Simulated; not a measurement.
# ZrPbO3: one atom moved over a plane, part 2 of 2

This session takes ZrPbO3 and sets out to map the energy of atom 3 (O) over a plane.

DFT LDA, scalar-relativistic, plane waves, PAW. The steps go on from the part before.

### 7 At p = -0.300, q = -0.150

The input, input.yaml:

```yaml
crystal:
  lattice:
    - [4.208933, 0.0, 0.0]
    - [0.0, 4.208933, 0.0]
    - [0.0, 0.0, 4.208933]
  atoms:
    - { symbol: Zr, position: [0.0, 0.0, 0.0] }
    - { symbol: Pb, position: [0.5, 0.5, 0.5] }
    - { symbol: O, position: [0.5, -0.0712769721, -0.035638486] }
    - { symbol: O, position: [0.0, 0.0, 0.5] }
    - { symbol: O, position: [0.0, 0.5, 0.0] }
basis:
  ecutwfc: 420
kpoints:
  mp_grid: { grid: [4, 4, 4] }
hamiltonian:
  xc: lda
scf:
  occupations: { method: gaussian, width: 0.05 }
output:
  forces: true
  stress: true
  eigenvalues: true
```

Run with:

```
$ dft run input.yaml --threads 1 --pin off --max-ram 2560MiB --backend cpu --events-out ev --progress --plain --runs-dir out
```

The log of the run:

```text
[... 36 lines left out ...]
SCF 1 converged in 6 iterations: F = -17350.158174 eV  dr2 = 4.69e-8
SCF converged after 6 iterations
Free energy (F): -17350.158174 eV
Harris-Foulkes:  -17350.158174 eV  (|F-HF|=3.00e-8)
Internal energy: -17350.158174 eV  (E = F + TS)
E sigma→0 (E₀):  -17350.158174 eV
Fermi energy:    9.833274 eV
--- Per-component energies (eV) ---
  E_band       = -159.364680
  E_kinetic    = 1137.900426
  E_local      = -2574.240146  (includes V_loc(G=0)·N_el)
  E_nonlocal   = 583.070883
  E_hartree    = 909.609719
  E_xc         = -597.438042
  E_vxc        = -604.009610  (∫ρ·V_xc dr)
  E_paw        = -13387.147199  (= ΣΔE_a)
  E_vpaw       = -521.314059  (= ΣTr[D̂ρ^β])
  E_aug_tail   = 0.007489  (compensation charges beyond the density's cutoff)
  E_ewald      = -3422.504756
  E_core_change = 0.583452  (= ΣΔE_core)
  E_smearing   = -0.000000  (= −TS)
  E_closure    = -0.000000  (closes the sum)
  Σ components = -17350.158174   (vs F -17350.158174, Δ=0.00e0)
--- Forces (eV/Å), atoms counted from 1 ---
  atom   1  Zr     0.00000000    -0.19763109    -0.09606729
  atom   2  Pb     0.00000000     0.56966195     0.29878694
  atom   3  O      0.00000000     0.47446415     0.19507027
  atom   4  O      0.00000000     0.08199666    -0.44887639
  atom   5  O      0.00000000    -0.92849027     0.05108703
  max |Σ_I F_I| component: 1.41e-6 eV/Å
--- Stress (GPa, compression-positive) ---
      -12.661955       0.000000       0.000000
        0.000000     -11.039966      -0.669797
        0.000000      -0.669797     -11.817105
  P = ⅓ Tr σ = -11.8397 GPa (-118.397 kbar)
--- Band table (eV; the first three rows and the last of 30) ---
  k-point 0: bands = ["-38.3421", "-16.5337", "-16.5251", "-16.5173", "-7.7006", "-7.3447", "-7.2888", "-6.9191", "-6.9105", "-6.8996", "-6.6552", "-6.6014", "2.3929", "6.0999", "6.1187", "6.2802", "7.6794", "7.7376", "7.7620", "7.9436", "8.2157", "8.2935", "12.1877", "12.2156", "12.8322", "14.4792"]
  k-point 1: bands = ["-38.3407", "-16.6486", "-16.5223", "-16.5144", "-7.5457", "-7.2139", "-7.1131", "-6.9217", "-6.9142", "-6.9046", "-6.6823", "-6.4929", "1.9835", "5.9949", "6.1493", "6.2450", "7.2367", "7.2769", "7.6789", "7.7381", "8.0543", "8.2241", "12.6387", "12.6746", "13.1938", "13.2606"]
  k-point 2: bands = ["-38.3393", "-16.7579", "-16.5194", "-16.5115", "-7.4599", "-7.0721", "-6.9806", "-6.9580", "-6.9266", "-6.9071", "-6.7500", "-6.1571", "1.6505", "4.9107", "6.1532", "6.2007", "7.0093", "7.0753", "7.5670", "8.1215", "8.1812", "8.6117", "11.0148", "12.7241", "13.5672", "13.6437"]
  k-point 29: bands = ["-38.3339", "-16.7427", "-16.7308", "-16.7063", "-7.1690", "-7.1040", "-7.0827", "-6.8891", "-6.8715", "-6.0335", "-5.9643", "-5.9192", "2.5266", "4.3453", "4.3631", "4.5316", "4.9380", "5.0981", "5.2754", "8.6755", "8.7190", "8.7673", "14.0701", "14.0813", "14.2567", "15.0106"]
```

Wall time 8.6 s (1 thread of Intel Xeon at 2.50GHz (Skylake/Cascade Lake), shared host); peak memory 0.36 GiB.

### 8 Point p = -0.150, q = 0.000

input.yaml, as its differences from that of step 7:

```diff
@@ -8,3 +8,3 @@
     - { symbol: Pb, position: [0.5, 0.5, 0.5] }
-    - { symbol: O, position: [0.5, -0.0712769721, -0.035638486] }
+    - { symbol: O, position: [0.5, -0.035638486, 0.0] }
     - { symbol: O, position: [0.0, 0.0, 0.5] }
```

Run with:

```
$ dft run input.yaml --threads 1 --pin off --max-ram 2560MiB --backend cpu --events-out ev --progress --plain --runs-dir out
```

The log of the run:

```text
Warning: RAYON_NUM_THREADS=1 ignored (pool sized by the plan → 1); use --threads N
Engine: dft, x86_64-unknown-linux-gnu
Pseudopotentials: kind: paw
Pseudopotential: Zr, paw, valence charge 12, recommended cutoff 420 eV (normal), Zr.paw
Pseudopotential: Pb, paw, valence charge 14, recommended cutoff 420 eV (normal), Pb.paw
Pseudopotential: O, paw, valence charge 6, recommended cutoff 420 eV (normal), O.paw
Functional definition: SPW92
  exchange = slater_x
  correlation = pw_c
Crystal: 5 atoms, lattice volume = 74.562 Å³
Basis set: ecut = 420 eV, 1419 PW (Γ)
Bands: 27, of which v1, the nominal top of the filled ones, is band 22 counted from 1 (21 counted from 0)
Symmetry: 4 space group operations
Space group: Pmm2 (ITA 25), of the structure as read, at distance tolerance 4.2e-5 Å
k-points: 27 of 64 (time reversal used)
Non-local potential: Zr, projectors of the file, l = 0: 3, l = 1: 2, l = 2: 2, l = 3: 2
Non-local potential: Pb, projectors of the file, l = 0: 2, l = 1: 2, l = 2: 2, l = 3: 2
Non-local potential: O, projectors of the file, l = 0: 2, l = 1: 2, l = 2: 1
PAW form: soft (Blöchl's): semilocal exchange-correlation on the pseudo side does not see the compensation charge
PAW frozen core: Zr, regenerated for the run's functional, and the local potential with it (the file was generated under x = pbe(κ = 0.804, μ = 0.2195149727645171), c = pbe(β = 0.06672455060314922))
PAW frozen core: Pb, regenerated for the run's functional, and the local potential with it (the file was generated under x = pbe(κ = 0.804, μ = 0.2195149727645171), c = pbe(β = 0.06672455060314922))
PAW frozen core: O, regenerated for the run's functional, and the local potential with it (the file was generated under x = pbe(κ = 0.804, μ = 0.2195149727645171), c = pbe(β = 0.06672455060314922))
PAW one-centre angular grid: Zr, 590 points (default); XC on 64 Gauss nodes
PAW one-centre angular grid: Pb, 590 points (default); XC on 64 Gauss nodes
PAW one-centre angular grid: O, 110 points (default); XC on 64 Gauss nodes
Initial density: superposition of atomic densities (neutral atoms: chi_scale 0, normalization atom), corrected by the library's trained network
Initial wavefunctions: pseudopotential atomic-orbital guess
Functional: x = slater, c = lda
SCF iter   1: F=—  HF=-17350.265433 eV  |F-HF|=—  |Δ(HF+E_count)|=         —  Δρ=1.76e-2  dr2=2.24e-1  ethr=1.77e-3  ⟨swp⟩=6.5  Hψ=3473  notcnv=0
preconditioner: auto → Resta (q_TF=auto, 2.499 Å⁻¹)  ε∞=4.3  [insulator: Δε(μ)=1.903 eV  Ē_g=15.302 eV  σ=0.050 eV  W_gap=1.00  n_scr=18 (ndim 8)  ℏωp=27.9 eV  f_vac=0.000  D(μ)=0.00/eV (n_scr^D=0)  ε∞_Penn≈4.3]
SCF iter   2: F=—  HF=-17350.219712 eV  |F-HF|=—  |Δ(HF+E_count)|=   4.57e-2  Δρ=4.83e-3  dr2=1.93e-2  ethr=5.10e-4  ⟨swp⟩=2.1  Hψ=1078  notcnv=0  defer=24
SCF iter   3: F=—  HF=-17350.215186 eV  |F-HF|=—  |Δ(HF+E_count)|=   4.53e-3  Δρ=1.32e-3  dr2=9.93e-4  ethr=4.38e-5  ⟨swp⟩=2.0  Hψ=907  notcnv=0
automatic band count: iteration 3 solves 26 bands in place of 27: the levels show a gap, and the empty bands left out lie too high to hold charge; the band table lists the bands solved (type scf.n_extra_bands for more)
SCF iter   4: F=—  HF=-17350.214879 eV  |F-HF|=—  |Δ(HF+E_count)|=   3.07e-4  Δρ=1.35e-4  dr2=1.01e-5  ethr=2.26e-6  ⟨swp⟩=2.0  Hψ=921  notcnv=0
SCF iter   5: F=—  HF=-17350.214881 eV  |F-HF|=—  |Δ(HF+E_count)|=   2.14e-6  Δρ=2.25e-5  dr2=6.09e-7  ethr=2.30e-8  ⟨swp⟩=2.1  Hψ=1258  notcnv=0
SCF iter   6: F=-17350.214881 eV  HF=-17350.214881 eV  |F-HF|=2.37e-8  |Δ(HF+E_count)|=   1.45e-7  Δρ=8.00e-6  dr2=3.82e-8  ethr=2.27e-10  ⟨swp⟩=6.6  Hψ=3102  notcnv=0
SCF 1 converged in 6 iterations: F = -17350.214881 eV  dr2 = 3.82e-8
SCF converged after 6 iterations
Free energy (F): -17350.214881 eV
Harris-Foulkes:  -17350.214881 eV  (|F-HF|=2.37e-8)
Internal energy: -17350.214881 eV  (E = F + TS)
E sigma→0 (E₀):  -17350.214881 eV
Fermi energy:    9.804923 eV
--- Per-component energies (eV) ---
  E_band       = -159.760310
  E_kinetic    = 1138.226898
  E_local      = -2572.215675  (includes V_loc(G=0)·N_el)
  E_nonlocal   = 582.993050
  E_hartree    = 908.271718
  E_xc         = -597.526431
  E_vxc        = -604.120209  (∫ρ·V_xc dr)
  E_paw        = -13387.098639  (= ΣΔE_a)
  E_vpaw       = -521.196183  (= ΣTr[D̂ρ^β])
  E_aug_tail   = 0.007509  (compensation charges beyond the density's cutoff)
  E_ewald      = -3423.456762
  E_core_change = 0.583452  (= ΣΔE_core)
  E_smearing   = -0.000000  (= −TS)
  E_closure    = -0.000000  (closes the sum)
  Σ components = -17350.214881   (vs F -17350.214881, Δ=0.00e0)
--- Forces (eV/Å), atoms counted from 1 ---
  atom   1  Zr     0.00000000    -0.03649991     0.00000000
  atom   2  Pb     0.00000000     0.31477507     0.00000000
  atom   3  O      0.00000000     0.14944045     0.00000000
  atom   4  O      0.00000000     0.05045818     0.00000000
  atom   5  O      0.00000000    -0.47816972     0.00000000
  max |Σ_I F_I| component: 4.07e-6 eV/Å
--- Stress (GPa, compression-positive) ---
      -11.594407       0.000000       0.000000
        0.000000     -11.051966       0.000000
        0.000000       0.000000     -11.384278
  P = ⅓ Tr σ = -11.3436 GPa (-113.436 kbar)
--- Band table (eV; the first three rows and the last of 27) ---
  k-point 0: bands = ["-38.2719", "-16.4699", "-16.4663", "-16.4658", "-7.6685", "-7.3620", "-7.3434", "-6.9849", "-6.9830", "-6.9816", "-6.7047", "-6.6950", "2.3314", "6.2094", "6.2221", "6.2327", "7.7359", "7.7605", "7.7645", "8.1631", "8.2443", "8.2670", "12.2193", "12.2284", "12.3776", "14.6948"]
  k-point 1: bands = ["-38.2705", "-16.5862", "-16.4634", "-16.4629", "-7.4996", "-7.2561", "-7.1633", "-6.9899", "-6.9889", "-6.9840", "-6.7852", "-6.5268", "1.9473", "6.0283", "6.2686", "6.2791", "7.3558", "7.3826", "7.6539", "7.6939", "8.1444", "8.2162", "12.3950", "12.6557", "13.1257", "13.1499"]
  k-point 2: bands = ["-38.2691", "-16.6966", "-16.4605", "-16.4600", "-7.3968", "-7.0761", "-7.0517", "-7.0275", "-6.9982", "-6.9831", "-6.9274", "-6.1588", "1.6325", "4.9357", "6.2696", "6.2824", "7.1169", "7.1419", "7.5374", "8.1799", "8.2203", "8.5728", "10.9189", "12.4198", "13.5076", "13.5365"]
  k-point 26: bands = ["-38.2636", "-16.6815", "-16.6766", "-16.6730", "-7.1686", "-7.1586", "-7.1531", "-6.9577", "-6.9532", "-5.9834", "-5.9663", "-5.9491", "2.5496", "4.3372", "4.3454", "4.3685", "4.9516", "5.0142", "5.1737", "8.6911", "8.7037", "8.7164", "14.0405", "14.0477", "14.0714", "15.4166"]
```

It took 7.1 s on 1 thread of Intel Xeon at 2.50GHz (Skylake/Cascade Lake), shared host; peak memory 0.35 GiB.

### 9 At p = -0.150, q = -0.150

input.yaml, as its differences from that of step 8:

```diff
@@ -8,3 +8,3 @@
     - { symbol: Pb, position: [0.5, 0.5, 0.5] }
-    - { symbol: O, position: [0.5, -0.035638486, 0.0] }
+    - { symbol: O, position: [0.5, -0.035638486, -0.035638486] }
     - { symbol: O, position: [0.0, 0.0, 0.5] }
```

Run with:

```
$ dft run input.yaml --threads 1 --pin off --max-ram 2560MiB --backend cpu --events-out ev --progress --plain --runs-dir out
```

The log of the run:

```text
Warning: RAYON_NUM_THREADS=1 ignored (pool sized by the plan → 1); use --threads N
Engine: dft, x86_64-unknown-linux-gnu
Pseudopotentials: kind: paw
Pseudopotential: Zr, paw, valence charge 12, recommended cutoff 420 eV (normal), Zr.paw
Pseudopotential: Pb, paw, valence charge 14, recommended cutoff 420 eV (normal), Pb.paw
Pseudopotential: O, paw, valence charge 6, recommended cutoff 420 eV (normal), O.paw
Functional definition: SPW92
  exchange = slater_x
  correlation = pw_c
Crystal: 5 atoms, lattice volume = 74.562 Å³
Basis set: ecut = 420 eV, 1419 PW (Γ)
Bands: 27, of which v1, the nominal top of the filled ones, is band 22 counted from 1 (21 counted from 0)
Symmetry: 4 space group operations
Space group: Amm2 (ITA 38), of the structure as read, at distance tolerance 4.2e-5 Å
k-points: 21 of 64 (time reversal used)
Non-local potential: Zr, projectors of the file, l = 0: 3, l = 1: 2, l = 2: 2, l = 3: 2
Non-local potential: Pb, projectors of the file, l = 0: 2, l = 1: 2, l = 2: 2, l = 3: 2
Non-local potential: O, projectors of the file, l = 0: 2, l = 1: 2, l = 2: 1
PAW form: soft (Blöchl's): semilocal exchange-correlation on the pseudo side does not see the compensation charge
PAW frozen core: Zr, regenerated for the run's functional, and the local potential with it (the file was generated under x = pbe(κ = 0.804, μ = 0.2195149727645171), c = pbe(β = 0.06672455060314922))
PAW frozen core: Pb, regenerated for the run's functional, and the local potential with it (the file was generated under x = pbe(κ = 0.804, μ = 0.2195149727645171), c = pbe(β = 0.06672455060314922))
PAW frozen core: O, regenerated for the run's functional, and the local potential with it (the file was generated under x = pbe(κ = 0.804, μ = 0.2195149727645171), c = pbe(β = 0.06672455060314922))
PAW one-centre angular grid: Zr, 590 points (default); XC on 64 Gauss nodes
PAW one-centre angular grid: Pb, 590 points (default); XC on 64 Gauss nodes
PAW one-centre angular grid: O, 110 points (default); XC on 64 Gauss nodes
Initial density: superposition of atomic densities (neutral atoms: chi_scale 0, normalization atom), corrected by the library's trained network
Initial wavefunctions: pseudopotential atomic-orbital guess
Functional: x = slater, c = lda
SCF iter   1: F=—  HF=-17350.254920 eV  |F-HF|=—  |Δ(HF+E_count)|=         —  Δρ=1.77e-2  dr2=2.28e-1  ethr=1.77e-3  ⟨swp⟩=6.5  Hψ=2699  notcnv=0
preconditioner: auto → Resta (q_TF=auto, 2.499 Å⁻¹)  ε∞=4.3  [insulator: Δε(μ)=1.942 eV  Ē_g=15.298 eV  σ=0.050 eV  W_gap=1.00  n_scr=18 (ndim 8)  ℏωp=27.9 eV  f_vac=0.000  D(μ)=0.00/eV (n_scr^D=0)  ε∞_Penn≈4.3]
SCF iter   2: F=—  HF=-17350.208683 eV  |F-HF|=—  |Δ(HF+E_count)|=   4.62e-2  Δρ=4.86e-3  dr2=1.96e-2  ethr=5.18e-4  ⟨swp⟩=2.0  Hψ=827  notcnv=0  defer=18
SCF iter   3: F=—  HF=-17350.204146 eV  |F-HF|=—  |Δ(HF+E_count)|=   4.54e-3  Δρ=1.33e-3  dr2=1.00e-3  ethr=4.45e-5  ⟨swp⟩=2.0  Hψ=704  notcnv=0
automatic band count: iteration 3 solves 26 bands in place of 27: the levels show a gap, and the empty bands left out lie too high to hold charge; the band table lists the bands solved (type scf.n_extra_bands for more)
SCF iter   4: F=—  HF=-17350.203838 eV  |F-HF|=—  |Δ(HF+E_count)|=   3.08e-4  Δρ=1.26e-4  dr2=9.75e-6  ethr=2.27e-6  ⟨swp⟩=2.1  Hψ=720  notcnv=0
SCF iter   5: F=—  HF=-17350.203831 eV  |F-HF|=—  |Δ(HF+E_count)|=   7.08e-6  Δρ=2.28e-5  dr2=6.34e-7  ethr=2.22e-8  ⟨swp⟩=2.1  Hψ=989  notcnv=0
SCF iter   6: F=-17350.203831 eV  HF=-17350.203831 eV  |F-HF|=2.29e-8  |Δ(HF+E_count)|=   1.58e-7  Δρ=7.81e-6  dr2=3.83e-8  ethr=2.27e-10  ⟨swp⟩=6.7  Hψ=2437  notcnv=0
SCF 1 converged in 6 iterations: F = -17350.203831 eV  dr2 = 3.83e-8
SCF converged after 6 iterations
Free energy (F): -17350.203831 eV
Harris-Foulkes:  -17350.203831 eV  (|F-HF|=2.29e-8)
Internal energy: -17350.203831 eV  (E = F + TS)
E sigma→0 (E₀):  -17350.203831 eV
Fermi energy:    9.819083 eV
--- Per-component energies (eV) ---
  E_band       = -159.670738
  E_kinetic    = 1138.128291
  E_local      = -2572.678307  (includes V_loc(G=0)·N_el)
  E_nonlocal   = 583.015425
  E_hartree    = 908.584721
  E_xc         = -597.501073
  E_vxc        = -604.088389  (∫ρ·V_xc dr)
  E_paw        = -13387.109988  (= ΣΔE_a)
  E_vpaw       = -521.225070  (= ΣTr[D̂ρ^β])
  E_aug_tail   = 0.007500  (compensation charges beyond the density's cutoff)
  E_ewald      = -3423.233852
  E_core_change = 0.583452  (= ΣΔE_core)
  E_smearing   = -0.000000  (= −TS)
  E_closure    = -0.000000  (closes the sum)
  Σ components = -17350.203831   (vs F -17350.203831, Δ=0.00e0)
--- Forces (eV/Å), atoms counted from 1 ---
  atom   1  Zr     0.00000000    -0.05597659    -0.05597659
  atom   2  Pb     0.00000000     0.31156470     0.31156470
  atom   3  O      0.00000000     0.16347768     0.16347768
  atom   4  O      0.00000000     0.05068184    -0.46974542
  atom   5  O      0.00000000    -0.46974542     0.05068184
  max |Σ_I F_I| component: 2.22e-6 eV/Å
--- Stress (GPa, compression-positive) ---
      -11.954878      -0.000000       0.000000
       -0.000000     -11.265123      -0.348965
        0.000000      -0.348965     -11.265123
  P = ⅓ Tr σ = -11.4950 GPa (-114.950 kbar)
--- Band table (eV; the first three rows and the last of 21) ---
  k-point 0: bands = ["-38.2899", "-16.4838", "-16.4837", "-16.4791", "-7.6766", "-7.3447", "-7.3416", "-6.9685", "-6.9642", "-6.9599", "-6.6919", "-6.6727", "2.3470", "6.1800", "6.1829", "6.2591", "7.7324", "7.7504", "7.7644", "8.0805", "8.2416", "8.2694", "12.2138", "12.2256", "12.5061", "14.6271"]
  k-point 1: bands = ["-38.2885", "-16.5994", "-16.4809", "-16.4762", "-7.5082", "-7.2554", "-7.1465", "-6.9742", "-6.9704", "-6.9616", "-6.7655", "-6.5100", "1.9629", "6.0236", "6.2141", "6.2647", "7.3608", "7.3704", "7.6330", "7.7042", "8.1447", "8.2050", "12.3638", "12.6405", "13.1527", "13.2298"]
  k-point 2: bands = ["-38.2871", "-16.7093", "-16.4780", "-16.4734", "-7.4068", "-7.0888", "-7.0340", "-7.0024", "-6.9818", "-6.9615", "-6.8984", "-6.1450", "1.6483", "4.9357", "6.1867", "6.2535", "7.1492", "7.1536", "7.5191", "8.1937", "8.2074", "8.5721", "10.9134", "12.3987", "13.5529", "13.5677"]
  k-point 20: bands = ["-38.2816", "-16.6942", "-16.6932", "-16.6817", "-7.1669", "-7.1432", "-7.1359", "-6.9387", "-6.9335", "-6.0010", "-5.9541", "-5.9526", "2.5446", "4.3385", "4.3395", "4.4210", "4.9555", "5.0526", "5.1742", "8.6918", "8.7081", "8.7243", "14.0475", "14.0484", "14.1278", "15.3192"]
```

Run time: 6.8 s. Hardware: 1 thread of Intel Xeon at 2.50GHz (Skylake/Cascade Lake), shared host; peak memory 0.34 GiB.

### 10 Results of the scan

Energy above the undisturbed cell in eV/cell; points alike by symmetry are filled in, and a dash was not computed:

| p \ q | -0.300 | -0.150 | 0.000 | 0.150 | 0.300 |
| --- | --- | --- | --- | --- | --- |
| -0.300 | 0.119 | 0.067 | 0.053 | 0.067 | 0.119 |
| -0.150 | 0.067 | 0.021 | 0.010 | 0.021 | 0.067 |
| 0.000 | 0.053 | 0.010 | 0.000 | 0.010 | 0.053 |
| 0.150 | 0.067 | 0.021 | 0.010 | 0.021 | 0.067 |
| 0.300 | 0.119 | 0.067 | 0.053 | 0.067 | 0.119 |

Pressure in GPa:

```
 p \ q  -0.300  -0.150  0.000  0.150  0.300
-0.300   -12.0   -11.8  -11.7  -11.8  -12.0
-0.150   -11.8   -11.5  -11.3  -11.5  -11.8
 0.000   -11.7   -11.3  -11.2  -11.3  -11.7
 0.150   -11.8   -11.5  -11.3  -11.5  -11.8
 0.300   -12.0   -11.8  -11.7  -11.8  -12.0
```

Gap on the mesh in eV:

```csv
p \ q,-0.300,-0.150,0.000,0.150,0.300
-0.300,2.20,2.13,2.09,2.13,2.20
-0.150,2.13,2.18,2.14,2.18,2.13
0.000,2.09,2.14,2.16,2.14,2.09
0.150,2.13,2.18,2.14,2.18,2.13
0.300,2.20,2.13,2.09,2.13,2.20
```

### 11 Results

What follows sums up all 2 parts.

| quantity | value |
| --- | --- |
| highest point | 0.119 eV/cell at (p, q) = (-0.300, -0.300) |
| lowest point away from the origin | 0.010 eV/cell at (-0.150, 0.000) |

What this shows: Cutoff, mesh or smearing here differ from converged choices, so read the numbers with care. The undisturbed cell is the lowest computed point. The gap on the mesh runs from 2.09 to 2.20 eV over the map. These runs have no spin-orbit coupling; with Pb it would split and shift bands.

These are semilocal Kohn-Sham gaps, which aren't the measured quantity. Such gaps usually fall short of the measured ones; spin-orbit coupling, left out here, narrows gaps with Pb, so the two errors partly cancel.
